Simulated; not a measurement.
# P2Pd: a trial structure relaxed, part 2 of 2

Aim: relax P2Pd from this start, structure listed in a database for this formula (C2/c, No. 15), and see where it ends.

DFT PBE, scalar-relativistic, plane waves, PAW. The steps go on from the part before.

### Step 4. Relaxing again on a mesh for the new cell

input.yaml

```yaml
crystal:
  lattice:
    - [3.4715420893, -2.946186268, 0.0015135113]
    - [3.4715420893, 2.946186268, 0.0015135113]
    - [-3.112376481, 0.0, 5.0248220943]
  atoms:
    - { symbol: P, position: [0.0622905573, 0.3098382638, 0.3334457717] }
    - { symbol: P, position: [0.6901617362, 0.9377094427, 0.1665542283] }
    - { symbol: P, position: [0.3098382638, 0.0622905573, 0.8334457717] }
    - { symbol: P, position: [0.9377094427, 0.6901617362, 0.6665542283] }
    - { symbol: Pd, position: [0.5, 0.0, 0.5] }
    - { symbol: Pd, position: [0.0, 0.5, 0.0] }
basis:
  ecutwfc: 420
kpoints:
  mp_grid: { grid: [8, 8, 8] }
hamiltonian:
  xc: pbe
scf:
  occupations: { method: gaussian, width: 0.02 }
output:
  forces: true
  stress: true
  eigenvalues: true
relax:
  adjacent_minimum: "off"
  f_tol: 0.01
  max_steps: 80
  cell: { stress_tol: 0.05 }
```

On the command line:

```
> dft run input.yaml --threads 1 --pin off --max-ram 2560MiB --backend cpu --events-out ev --progress --plain --runs-dir out
```

The program printed, shortened:

```text
Warning: RAYON_NUM_THREADS=1 ignored (pool sized by the plan → 1); use --threads N
[...]
Pseudopotentials: kind: paw
Pseudopotential: P, paw, valence charge 5, recommended cutoff 420 eV (normal), P.paw
Pseudopotential: Pd, paw, valence charge 18, recommended cutoff 420 eV (normal), Pd.paw
Functional definition: PBE
[...]
Crystal: 6 atoms, lattice volume = 102.814 Å³
Basis set: ecut = 420 eV, 2011 PW (Γ), exchange–correlation on 64×64×80 points (8 copies of the dense FFT grid, shifted against one another)
Bands: 34, of which v1, the nominal top of the filled ones, is band 28 counted from 1 (27 counted from 0)
Symmetry: 4 space group operations
Space group: C2/c (ITA 15), of the structure as read, at distance tolerance 4.7e-5 Å
k-points: 150 of 512
[...]
SCF iter   1: F=—  HF=-16971.196278 eV  |F-HF|=—  |Δ(HF+E_count)|=         —  Δρ=4.19e-3  dr2=6.05e-3  ethr=1.77e-3  ⟨swp⟩=8.8  Hψ=25431  notcnv=0  defer=1
[...]
       -0.018272       0.000000       0.002096
  P = ⅓ Tr σ = -0.0221 GPa (-0.221 kbar)
--- Band table (eV; the first three rows and the last of 150) ---
[...]
--- Relaxed structure (1 steps of the walk, 1 accepted, 1 SCFs on fresh bases) ---
  F+E_penalty+E_count = -16971.19331634 eV   max|allowed force component| = 2.775e-3 eV/Å   (the final SCF, on the basis selected at the relaxed cell)
  cell:  # Å, volume = 102.8136 Å³
    - [3.4715420893, -2.946186268, 0.0015135113]
    - [3.4715420893, 2.946186268, 0.0015135113]
    - [-3.112376481, 0.0, 5.0248220943]
  atoms:
    - { symbol: P, position: [0.06229055730000002, 0.3098382638, 0.33344577169999995] }
    - { symbol: P, position: [0.6901617361999999, 0.9377094426999999, 0.1665542283] }
    - { symbol: P, position: [0.3098382638, 0.06229055730000005, 0.8334457716999999] }
    - { symbol: P, position: [0.9377094426999999, 0.6901617361999999, 0.6665542283] }
    - { symbol: Pd, position: [0.49999999999999994, 0.0, 0.49999999999999994] }
    - { symbol: Pd, position: [1.9651164376299768e-18, 0.49999999999999994, -2.710505431213761e-20] }
```

Run time: 70 s. Hardware: 1 thread of Arm Neoverse V2, shared host; peak memory 0.61 GiB.

Relaxation path:

| step | energy from step 1 (eV/cell) | largest force component (eV/Å) | pressure (GPa) | volume (Å³) |
| --- | --- | --- | --- | --- |
| 1 | 0.0000 | 0.0028 | -0.02 | 102.81 |
| 2 | 0.0000 | 0.0028 | -0.02 | 102.81 |

Step 1 is the start. Step 2 repeats the geometry before it on a plane-wave basis chosen anew for that cell, so its energy need not be comparable with the rows above.

Lengths and angles in the start's conventional setting:

|  | before | after | change |
| --- | --- | --- | --- |
| a (Å) | 6.943 | 6.943 | 0.0 % |
| b (Å) | 5.892 | 5.892 | 0.0 % |
| c (Å) | 5.911 | 5.911 | 0.0 % |
| volume (Å³/atom) | 17.14 | 17.14 | 0.0 % |
| shortest distance (Å) | 2.229 | 2.229 | 0.0 % |
| space group (0.01 Å) | C2/c | C2/c | same |

Forces and stress were held to the start's 4 operations: a distortion of lower symmetry was not tested.

### Step 5. Changing settings: mp_grid.grid [10, 10, 10]

Changes to input.yaml since step 4:

```diff
@@ -15,3 +15,3 @@
 kpoints:
-  mp_grid: { grid: [8, 8, 8] }
+  mp_grid: { grid: [10, 10, 10] }
 hamiltonian:
@@ -22,8 +22,3 @@
   forces: true
+  eigenvalues: true
   stress: true
-  eigenvalues: true
-relax:
-  adjacent_minimum: "off"
-  f_tol: 0.01
-  max_steps: 80
-  cell: { stress_tol: 0.05 }
```

On the command line:

```
> dft run input.yaml --threads 1 --pin off --max-ram 2560MiB --backend cpu --events-out ev --progress --plain --runs-dir out
```

The program printed, shortened:

```text
Warning: RAYON_NUM_THREADS=1 ignored (pool sized by the plan → 1); use --threads N
[...]
Pseudopotentials: kind: paw
Pseudopotential: P, paw, valence charge 5, recommended cutoff 420 eV (normal), P.paw
Pseudopotential: Pd, paw, valence charge 18, recommended cutoff 420 eV (normal), Pd.paw
Functional definition: PBE
[...]
Crystal: 6 atoms, lattice volume = 102.814 Å³
Basis set: ecut = 420 eV, 2011 PW (Γ), exchange–correlation on 64×64×80 points (8 copies of the dense FFT grid, shifted against one another)
Bands: 34, of which v1, the nominal top of the filled ones, is band 28 counted from 1 (27 counted from 0)
Symmetry: 4 space group operations
Space group: C2/c (ITA 15), of the structure as read, at distance tolerance 4.7e-5 Å
k-points: 282 of 1000
[...]
SCF iter   1: F=—  HF=-16971.196343 eV  |F-HF|=—  |Δ(HF+E_count)|=         —  Δρ=4.19e-3  dr2=6.05e-3  ethr=1.77e-3  ⟨swp⟩=8.8  Hψ=47526  notcnv=0
[...]
SCF iter   7: F=-16971.193380 eV  HF=-16971.193380 eV  |F-HF|=7.09e-9  |Δ(HF+E_count)|=   1.76e-7  Δρ=2.28e-6  dr2=6.55e-9  ethr=1.79e-10  ⟨swp⟩=8.3  Hψ=42246  notcnv=0
[...]
SCF converged after 7 iterations
Free energy (F): -16971.193380 eV
[...]
E sigma→0 (E₀):  -16971.193380 eV
Fermi energy:    11.393216 eV
[...]
--- Forces (eV/Å), atoms counted from 1 ---
  atom   1  P      0.00270045    -0.00040050    -0.00084585
  atom   2  P     -0.00270045    -0.00040050     0.00084585
  atom   3  P      0.00270045     0.00040050    -0.00084585
  atom   4  P     -0.00270045     0.00040050     0.00084585
  atom   5  Pd    -0.00000000     0.00000000     0.00000000
  atom   6  Pd     0.00000000     0.00000000    -0.00000000
[...]
--- Stress (GPa, compression-positive) ---
       -0.025543       0.000000      -0.016229
        0.000000      -0.041960       0.000000
       -0.016230       0.000000       0.003128
  P = ⅓ Tr σ = -0.0215 GPa (-0.215 kbar)
--- Band table (eV; the first three rows and the last of 282) ---
[...]
```

Wall time 53 s (1 thread of Arm Neoverse V2, shared host); peak memory 0.83 GiB.

| run | ending | energy change | pressure (GPa) | gap (eV) | force (eV/Å) | cycles | time |
| --- | --- | --- | --- | --- | --- | --- | --- |
| step 4 | converged | 0 | 0.0 | 0.40 | 0.00 | - | 70 s |
| variant | converged | 0.0 meV/atom | 0.0 | 0.46 | 0.00 | 7 | 53 s |

Changing the k-point mesh moves the energy by 0.0 meV/atom, and the gap on the mesh goes from 0.40 to 0.46 eV. Sampling errors of the energy have no fixed sign. A gap read on a mesh depends on which points the mesh holds, and a coarse mesh shifts the density too.

### Step 6. Results

The summary covers parts 1 to 2. Changes of volume or cell count from the first structure of part 1.

Formation energies count from the elements, computed with the same settings in runs not shown here.

| quantity | value |
| --- | --- |
| cell (conventional) | a = 6.943 Å, b = 5.892 Å, c = 5.911 Å, α = 90.00°, β = 121.75°, γ = 90.00° |
| space group | C2/c (No. 15) |
| volume | 17.14 Å³/atom |
| gap on the mesh | 0.40 eV |
| formation energy from the elements | -0.466 eV/atom |

**Reading.** The space group stayed C2/c, and from the first guess the volume went from 16.83 to 17.14 Å³/atom. With -0.47 eV/atom it lies under the elements, which doesn't yet make it stable against other compounds of them.

The gaps are Kohn-Sham values of a semilocal functional, not quasiparticle or optical gaps. Such gaps usually fall short of the measured ones.
